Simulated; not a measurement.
# CO2: lattice vibrations and screening

This session takes CO2 and sets out to get the zone-centre modes and read the electric field gradients at the nuclei.

Computed with an electronic-structure code (DFT PBE+D3(BJ), scalar-relativistic, plane waves, PAW, unless a step's input says otherwise).

3 further runs of the same task are left out: 3 set aside as unsound or not needed.

### Step 1. The structure to begin with

It takes space group Pa-3 (No. 205, cubic). Conventional cell: a = 5.720 Å, b = 5.720 Å, c = 5.720 Å, α = 90.00°, β = 90.00°, γ = 90.00°. C (site symmetry -3) is surrounded by 2 O at 1.17 Å. Around O (site symmetry 3) lie 1 C at 1.17 Å.

Structure file:

```cif
data_structure
_symmetry_space_group_name_H-M 'Pa-3'
_symmetry_Int_Tables_number 205
_cell_length_a 5.7201
_cell_length_b 5.7201
_cell_length_c 5.7201
_cell_angle_alpha 90.000
_cell_angle_beta 90.000
_cell_angle_gamma 90.000
_cell_volume 187.16
loop_
_atom_site_label
_atom_site_type_symbol
_atom_site_symmetry_multiplicity
_atom_site_Wyckoff_symbol
_atom_site_fract_x
_atom_site_fract_y
_atom_site_fract_z
_atom_site_occupancy
C1 C 4 a 0.00000 0.00000 0.00000 1
O1 O 8 c 0.11799 0.11799 0.11799 1
```

This cell was relaxed beforehand with the same method: volume 15.60 Å³/atom, gap on the mesh 6.74 eV.

### Step 2. Linear response at Γ

The input, input.yaml:

```yaml
crystal:
  lattice:
    - [5.7201261039, 0.0, 0.0]
    - [0.0, 5.7201261039, 0.0]
    - [0.0, 0.0, 5.7201261039]
  atoms:
    - { symbol: C, position: [0.0, 0.0, 0.0] }
    - { symbol: C, position: [0.5, 0.0, 0.5] }
    - { symbol: C, position: [0.5, 0.5, 0.0] }
    - { symbol: C, position: [0.0, 0.5, 0.5] }
    - { symbol: O, position: [0.1179851893, 0.1179851893, 0.1179851893] }
    - { symbol: O, position: [0.3820148107, 0.8820148107, 0.6179851893] }
    - { symbol: O, position: [0.6179851893, 0.3820148107, 0.8820148107] }
    - { symbol: O, position: [0.8820148107, 0.6179851893, 0.3820148107] }
    - { symbol: O, position: [0.8820148107, 0.8820148107, 0.8820148107] }
    - { symbol: O, position: [0.6179851893, 0.1179851893, 0.3820148107] }
    - { symbol: O, position: [0.3820148107, 0.6179851893, 0.1179851893] }
    - { symbol: O, position: [0.1179851893, 0.3820148107, 0.6179851893] }
basis:
  ecutwfc: 420
kpoints:
  mp_grid: { grid: [4, 4, 4] }
hamiltonian:
  xc: pbe
  dispersion: d3bj
scf:
  occupations: { method: fixed }
output:
  eigenvalues: true
phonons:
  method: dfpt
  dielectric: true
  rigid_motions: translations
  eigenvectors: true
```

On the command line:

```sh
$ dft run input.yaml --threads 4 --pin off --max-ram 10240MiB --backend cpu --events-out ev --progress --plain --runs-dir out
```

The log of the run:

```text
Warning: RAYON_NUM_THREADS=4 ignored (pool sized by the plan → 4); use --threads N
Engine: dft, x86_64-unknown-linux-gnu
Pseudopotentials: kind: paw
Pseudopotential: C, paw, valence charge 4, recommended cutoff 420 eV (normal), C.paw
Pseudopotential: O, paw, valence charge 6, recommended cutoff 420 eV (normal), O.paw
Functional definition: PBE
  parameter kappa = 0.804
  parameter beta = 0.06672455060314922
  exchange = pbe_x(kappa = kappa, mu = beta*pi^2/3)
  correlation = pbe_c(beta = beta)
Crystal: 12 atoms, lattice volume = 187.162 Å³
Basis set: ecut = 420 eV, 3743 PW (Γ), exchange–correlation on 80×80×80 points (8 copies of the dense FFT grid, shifted against one another)
Bands: 44, of which v1, the nominal top of the filled ones, is band 32 counted from 1 (31 counted from 0)
Symmetry: 24 space group operations
k-points: 36 of 64 (irreducible under 1 space group operation, time reversal used)
Non-local potential: C, projectors of the file, l = 0: 2, l = 1: 2, l = 2: 1
Non-local potential: O, projectors of the file, l = 0: 2, l = 1: 2, l = 2: 1
PAW form: soft (Blöchl's): semilocal exchange-correlation on the pseudo side does not see the compensation charge
PAW one-centre angular grid: C, 110 points (default); XC on 64 Gauss nodes
PAW one-centre angular grid: O, 110 points (default); XC on 64 Gauss nodes
Initial density: superposition of atomic densities (neutral atoms: chi_scale 0, normalization atom), corrected by the library's trained network
Initial wavefunctions: pseudopotential atomic-orbital guess
Functional: x = pbe(κ = 0.804, μ = 0.2195149727645171), c = pbe(β = 0.06672455060314922)
SCF iter   1: F=—  HF=-5540.437456 eV  |F-HF|=—  |Δ(HF+E_count)|=         —  Δρ=5.19e-3  dr2=2.58e-2  ethr=1.77e-3  ⟨swp⟩=4.9  Hψ=5774  notcnv=0  defer=288
preconditioner: auto → Resta (q_TF=auto, 2.281 Å⁻¹)  ε∞=2.9  [insulator: Δε(μ)=6.701 eV  Ē_g=15.884 eV  n_scr=32 (ndim 8)  ℏωp=21.7 eV  f_vac=0.204  ε∞_Penn≈2.9]
SCF iter   2: F=—  HF=-5540.438180 eV  |F-HF|=—  |Δ(HF+E_count)|=   7.24e-4  Δρ=2.13e-3  dr2=3.28e-3  ethr=4.04e-5  ⟨swp⟩=2.0  Hψ=2980  notcnv=0  defer=340
SCF iter   3: F=—  HF=-5540.439355 eV  |F-HF|=—  |Δ(HF+E_count)|=   1.18e-3  Δρ=1.09e-3  dr2=8.46e-4  ethr=5.12e-6  ⟨swp⟩=2.5  Hψ=2436  notcnv=0  defer=340
SCF iter   4: F=—  HF=-5540.440181 eV  |F-HF|=—  |Δ(HF+E_count)|=   8.26e-4  Δρ=3.76e-4  dr2=1.25e-4  ethr=1.32e-6  ⟨swp⟩=1.6  Hψ=1502  notcnv=0  defer=318
SCF iter   5: F=—  HF=-5540.440317 eV  |F-HF|=—  |Δ(HF+E_count)|=   1.36e-4  Δρ=7.36e-5  dr2=6.29e-6  ethr=1.95e-7  ⟨swp⟩=2.6  Hψ=2530  notcnv=0  defer=212
SCF iter   6: F=—  HF=-5540.440327 eV  |F-HF|=—  |Δ(HF+E_count)|=   1.03e-5  Δρ=8.51e-6  dr2=1.77e-7  ethr=9.83e-9  ⟨swp⟩=2.3  Hψ=1971  notcnv=0  defer=194
SCF iter   7: F=—  HF=-5540.440328 eV  |F-HF|=—  |Δ(HF+E_count)|=   7.90e-7  Δρ=1.02e-6  dr2=2.50e-9  ethr=2.76e-10  ⟨swp⟩=2.0  Hψ=2226  notcnv=0  defer=194
SCF iter   8: F=-5540.440328 eV  HF=-5540.440328 eV  |F-HF|=1.92e-10  |Δ(HF+E_count)|=   7.45e-9  Δρ=1.92e-7  dr2=5.79e-11  ethr=1.00e-12  ⟨swp⟩=13.2  Hψ=11169  notcnv=0
SCF 1 converged in 8 iterations: F = -5540.440328 eV  dr2 = 5.79e-11
DFPT response loops at Γ: preconditioner auto → none (the input reference at scf.mixing.eps_inf says where Resta's filter doesn't serve); β = 0.50; Broyden in place of MSR1
SCF converged after 8 iterations
Free energy (F): -5540.440328 eV
Harris-Foulkes:  -5540.440328 eV  (|F-HF|=1.92e-10)
Internal energy: -5540.440328 eV  (E = F + TS)
E sigma→0 (E₀):  -5540.440328 eV
Fermi energy:    -2.522735 eV
--- Per-component energies (eV) ---
  E_band       = -617.393537
  E_kinetic    = 1740.431217
  E_local      = -4934.081702  (includes V_loc(G=0)·N_el)
  E_nonlocal   = 499.858148
  E_hartree    = 1679.564380
  E_xc         = -765.717202
  E_vxc        = -967.690140  (∫ρ·V_xc dr)
  E_paw        = -1663.411386  (= ΣΔE_a)
  E_vpaw       = -315.059578  (= ΣTr[D̂ρ^β])
  E_aug_tail   = 0.019712  (compensation charges beyond the density's cutoff)
  E_ewald      = -2096.318957
  E_disp       = -0.784537  (pairwise vdW)
  E_smearing   = -0.000000  (= −TS)
  E_closure    = -0.000000  (closes the sum)
  Σ components = -5540.440328   (vs F -5540.440328, Δ=0.00e0)
--- Band table (eV; the first three rows and the last of 36) ---
  k-point 0: bands = ["-22.9440", "-22.7721", "-22.7721", "-22.7721", "-21.8491", "-21.8491", "-21.8491", "-21.8054", "-7.7222", "-7.7222", "-7.7222", "-7.5729", "-7.0576", "-7.0576", "-7.0576", "-6.4018", "-6.4018", "-6.3624", "-6.2798", "-6.2798", "-6.2798", "-5.8848", "-5.8848", "-5.8848", "-3.1659", "-3.1659", "-3.1659", "-2.6913", "-2.6913", "-2.6913", "-2.5227", "-2.5227", "4.2195", "5.5492", "5.5492", "5.5492", "5.7746", "5.7746", "6.3030", "6.3030", "6.3030", "8.2024", "8.2024", "8.2024"]
  k-point 1: bands = ["-22.9200", "-22.7986", "-22.7719", "-22.7719", "-21.8480", "-21.8478", "-21.8427", "-21.8118", "-7.7600", "-7.7564", "-7.7491", "-7.6583", "-6.9358", "-6.9290", "-6.8929", "-6.4683", "-6.3967", "-6.3534", "-6.3152", "-6.3086", "-6.2306", "-6.0219", "-5.9562", "-5.9377", "-3.0815", "-3.0783", "-3.0654", "-2.7225", "-2.7208", "-2.6565", "-2.6083", "-2.5389", "4.6054", "5.4970", "5.6263", "5.6466", "5.6504", "5.8149", "6.1807", "6.2195", "6.2359", "7.2035", "8.4716", "8.4842"]
  k-point 2: bands = ["-22.8606", "-22.8606", "-22.7717", "-22.7717", "-21.8468", "-21.8468", "-21.8273", "-21.8273", "-7.7799", "-7.7799", "-7.7576", "-7.7576", "-6.7353", "-6.7353", "-6.6870", "-6.6870", "-6.3759", "-6.3759", "-6.3600", "-6.3600", "-6.1274", "-6.1274", "-6.0613", "-6.0613", "-2.9669", "-2.9669", "-2.8299", "-2.8299", "-2.7802", "-2.7802", "-2.5888", "-2.5888", "5.4897", "5.4897", "5.6235", "5.6235", "5.8302", "5.8302", "5.9570", "5.9570", "6.1210", "6.1210", "8.8341", "8.8341"]
  k-point 35: bands = ["-22.8145", "-22.8145", "-22.8145", "-22.8145", "-21.8391", "-21.8391", "-21.8391", "-21.8391", "-7.6818", "-7.6818", "-7.6818", "-7.6818", "-7.0934", "-7.0934", "-7.0934", "-7.0934", "-6.0916", "-6.0916", "-6.0916", "-6.0916", "-6.0459", "-6.0459", "-6.0459", "-6.0459", "-2.8026", "-2.8026", "-2.8026", "-2.8026", "-2.7959", "-2.7959", "-2.7959", "-2.7959", "5.4943", "5.4943", "5.4943", "5.4943", "6.3044", "6.3044", "6.3044", "6.3044", "7.0510", "7.0510", "7.0510", "7.0510"]
--- Phonons (Γ-DFPT): 2 representative perturbations + reference, on 36 of 64 k-points (Σ response iterations 8) ---
  k mesh reduced under 1 symmetry operation, with k and −k counted as one. Each operation leaves every solved perturbation unchanged. A smaller set is not considered because the run solves the response to a homogeneous field
  ASR residual: 1.480e-4 → 0.000e0 eV/Å²; symmetrization residual: 2.574e-6 eV/Å²
  pairwise dispersion correction: d3bj (s6 = 1.0, s8 = 0.7875, a1 = 0.4289, a2_bohr = 4.4407), with the weights of each atom's references fixed at the reference crystal's, and the forces and stress that the weights' published response gives there kept as a pressure on the atom's counted neighbours (hamiltonian.dispersion)
  ASR residual per site (eV/Å²): 1.48e-4 1.48e-4 1.48e-4 1.48e-4 4.42e-5 4.42e-5 4.42e-5 4.42e-5 4.42e-5 4.42e-5 4.42e-5 4.42e-5
  Γ frequencies (cm⁻¹): 0.00 0.00 0.00 56.46 56.46 56.46 63.47 63.47 81.53 81.53 81.53 83.42 83.42 88.48 100.08 100.08 100.08 118.41 118.41 118.41 625.43 625.43 626.77 626.77 626.77 630.99 630.99 630.99 1322.76 1322.76 1322.76 1323.03 2325.13 2338.26 2338.26 2338.26
  ε∞ (high-frequency dielectric tensor):
        1.901015    -0.000000     0.000000
       -0.000000     1.901015     0.000000
        0.000000     0.000000     1.901015
  ε⁰ (static dielectric tensor: ions relaxed, cell fixed):
        2.123085    -0.000000    -0.000000
       -0.000000     2.123085    -0.000000
       -0.000000    -0.000000     2.123085
  ε⁰ − ε∞ (ionic part):
        0.222071    -0.000000    -0.000000
       -0.000000     0.222071    -0.000000
       -0.000000    -0.000000     0.222071
  softest optical mode at Γ: 56.46 cm⁻¹; the repairs (sum rule, projections) moved no ω² at Γ by more than (2.35 cm⁻¹)²
  Born effective charges Z* (e; rows j = field, columns β = displacement):
    site 0:
         1.37351    0.60563    0.68909
         0.68909    1.37351    0.60563
         0.60563    0.68909    1.37351
    site 1:
         1.37351    0.60563   -0.68909
         0.68909    1.37351   -0.60563
        -0.60563   -0.68909    1.37351
    site 2:
         1.37351   -0.60563   -0.68909
        -0.68909    1.37351    0.60563
        -0.60563    0.68909    1.37351
    site 3:
         1.37351   -0.60563    0.68909
        -0.68909    1.37351   -0.60563
         0.60563   -0.68909    1.37351
    site 4:
        -0.68676   -0.35231   -0.37637
        -0.37637   -0.68676   -0.35231
        -0.35231   -0.37637   -0.68676
    site 5:
        -0.68676   -0.35231    0.37637
        -0.37637   -0.68676    0.35231
         0.35231    0.37637   -0.68676
    site 6:
        -0.68676    0.35231    0.37637
         0.37637   -0.68676   -0.35231
         0.35231   -0.37637   -0.68676
    site 7:
        -0.68676    0.35231   -0.37637
         0.37637   -0.68676    0.35231
        -0.35231    0.37637   -0.68676
    site 8:
        -0.68676   -0.35231   -0.37637
        -0.37637   -0.68676   -0.35231
        -0.35231   -0.37637   -0.68676
    site 9:
        -0.68676   -0.35231    0.37637
        -0.37637   -0.68676    0.35231
         0.35231    0.37637   -0.68676
    site 10:
        -0.68676    0.35231    0.37637
         0.37637   -0.68676   -0.35231
         0.35231   -0.37637   -0.68676
    site 11:
        -0.68676    0.35231   -0.37637
         0.37637   -0.68676    0.35231
        -0.35231    0.37637   -0.68676
  Z* charge neutrality: 9.439e-9 e pre-enforcement
  k-mesh period / interband length: 22.9 Å / 0.74 Å = 30.93 at k = (0.0000, 0.0000, 0.0000), direct gap 6.742 eV — 14 or more, which is no proof of convergence
  optical modes at Γ without the LO–TO term, one row a degenerate level:
      ω (cm⁻¹)  modes    IR ((D/Å)²/amu)
         56.46      3             0.0265
         63.47      2             0.0000
         81.53      3             0.0000
         83.42      2             0.0000
         88.48      1             0.0000
        100.08      3             0.0813
        118.41      3             0.0000
        625.43      2             0.0000
        626.77      3             3.5132
        630.99      3             7.5575
       1322.76      3             0.0000
       1323.03      1             0.0000
       2325.13      1             0.0000
       2338.26      3            77.2258
  optical modes at Γ + LO–TO along q̂ = [1.0000, 0.0000, 0.0000]:
      ω (cm⁻¹)  modes    IR ((D/Å)²/amu)
         56.46      2             0.0176
         56.88      1             0.0072
         63.47      2             0.0000
         81.53      3             0.0000
         83.42      2             0.0000
         88.48      1             0.0000
        100.08      2             0.0542
        100.83      1             0.0233
        118.41      3             0.0000
        625.43      2             0.0000
        626.77      2             2.3421
        627.91      1             0.0375
        630.99      2             5.0384
        646.68      1             3.4401
       1322.76      3             0.0000
       1323.03      1             0.0000
       2325.13      1             0.0000
       2338.26      2            51.4839
       2371.17      1            25.9600
  optical modes at Γ + LO–TO along q̂ = [0.0000, 1.0000, 0.0000]:
      ω (cm⁻¹)  modes    IR ((D/Å)²/amu)
         56.46      2             0.0176
         56.88      1             0.0072
         63.47      2             0.0000
         81.53      3             0.0000
         83.42      2             0.0000
         88.48      1             0.0000
        100.08      2             0.0542
        100.83      1             0.0233
        118.41      3             0.0000
        625.43      2             0.0000
        626.77      2             2.3421
        627.91      1             0.0375
        630.99      2             5.0384
        646.68      1             3.4401
       1322.76      3             0.0000
       1323.03      1             0.0000
       2325.13      1             0.0000
       2338.26      2            51.4839
       2371.17      1            25.9600
  optical modes at Γ + LO–TO along q̂ = [0.0000, 0.0000, 1.0000]:
      ω (cm⁻¹)  modes    IR ((D/Å)²/amu)
         56.46      2             0.0176
         56.88      1             0.0072
         63.47      2             0.0000
         81.53      3             0.0000
         83.42      2             0.0000
         88.48      1             0.0000
        100.08      2             0.0542
        100.83      1             0.0233
        118.41      3             0.0000
        625.43      2             0.0000
        626.77      2             2.3421
        627.91      1             0.0375
        630.99      2             5.0384
        646.68      1             3.4401
       1322.76      3             0.0000
       1323.03      1             0.0000
       2325.13      1             0.0000
       2338.26      2            51.4839
       2371.17      1            25.9600
```

Wall time 25 s (4 threads of Intel Xeon 6975P-C (Granite Rapids), shared host); peak memory 1.6 GiB.

Optical levels at the zone centre, without the three acoustic modes and without the macroscopic field of LO modes (i: imaginary):

| cm⁻¹ | THz | modes | IR intensity ((D/Å)²/amu) |
| --- | --- | --- | --- |
| 56 | 1.69 | 3 | 0.03 |
| 63 | 1.90 | 2 | 0.00 |
| 82 | 2.44 | 3 | 0.00 |
| 83 | 2.50 | 2 | 0.00 |
| 88 | 2.65 | 1 | 0.00 |
| 100 | 3.00 | 3 | 0.08 |
| 118 | 3.55 | 3 | 0.00 |
| 625 | 18.75 | 2 | 0.00 |
| 627 | 18.79 | 3 | 3.51 |
| 631 | 18.92 | 3 | 7.56 |
| 1323 | 39.66 | 3 | 0.00 |
| 1323 | 39.66 | 1 | 0.00 |
| 2325 | 69.71 | 1 | 0.00 |
| 2338 | 70.10 | 3 | 77.23 |

Displacements in the lowest optical mode (56 cm⁻¹), eigenvector over the root of the mass, scaled so that the longest move is 1. It is one member of a degenerate level, so its direction within the level is arbitrary.

| atom | x | y | z |
| --- | --- | --- | --- |
| C1 | -0.98 | 0.12 | -0.10 |
| C2 | -0.97 | -0.11 | 0.10 |
| C3 | 0.98 | 0.11 | 0.18 |
| C4 | 0.97 | -0.12 | -0.18 |
| O5 | -0.97 | 0.12 | -0.10 |
| O6 | -0.96 | -0.11 | 0.10 |
| O7 | 0.97 | 0.11 | 0.17 |
| O8 | 0.96 | -0.12 | -0.17 |
| O9 | -0.97 | 0.12 | -0.10 |
| O10 | -0.96 | -0.11 | 0.10 |
| O11 | 0.97 | 0.11 | 0.17 |
| O12 | 0.96 | -0.12 | -0.17 |

Displacements in the highest mode (2338 cm⁻¹), eigenvector over the root of the mass, scaled so that the longest move is 1. It is one member of a degenerate level, so its direction within the level is arbitrary.

| atom | x | y | z |
| --- | --- | --- | --- |
| C1 | 0.00 | 0.01 | 0.00 |
| C2 | -0.04 | -0.03 | 0.05 |
| C3 | 0.53 | -0.53 | -0.54 |
| C4 | 0.57 | -0.58 | 0.58 |
| O5 | 0.00 | 0.00 | 0.00 |
| O6 | 0.02 | 0.01 | -0.02 |
| O7 | -0.20 | 0.20 | 0.20 |
| O8 | -0.21 | 0.22 | -0.22 |
| O9 | 0.00 | 0.00 | 0.00 |
| O10 | 0.02 | 0.01 | -0.02 |
| O11 | -0.20 | 0.20 | 0.20 |
| O12 | -0.21 | 0.22 | -0.22 |

Born effective charges (e), diagonal parts, one row a distinct site:

| atom | Z*xx | Z*yy | Z*zz | mean |
| --- | --- | --- | --- | --- |
| C1 | 1.37 | 1.37 | 1.37 | 1.37 |
| O5 | -0.69 | -0.69 | -0.69 | -0.69 |

Each polar mode adds Δε = (4.92064×10⁷/V)·S/ν² along x (S its oscillator strength in e²/amu, ν in cm⁻¹, V = 187.16 Å³):

| ν (cm⁻¹) | S_xx | Δε |
| --- | --- | --- |
| 56.5 | 0.0004 | 0.03 |
| 100.1 | 0.0012 | 0.03 |
| 626.8 | 0.0508 | 0.03 |
| 631.0 | 0.1092 | 0.07 |
| 2338.3 | 1.1158 | 0.05 |

The sum is 0.22; with ε∞,xx = 1.90 that makes 2.12, and the run's static tensor has 2.12.

For a wave vector along x the longitudinal modes lie at 57, 101, 628, 647, 2371 cm⁻¹. The Lyddane–Sachs–Teller product Π(ν_LO/ν_TO)² = 1.12 matches ε0/ε∞ = 1.12.

(Continued in part 2 of 2.)
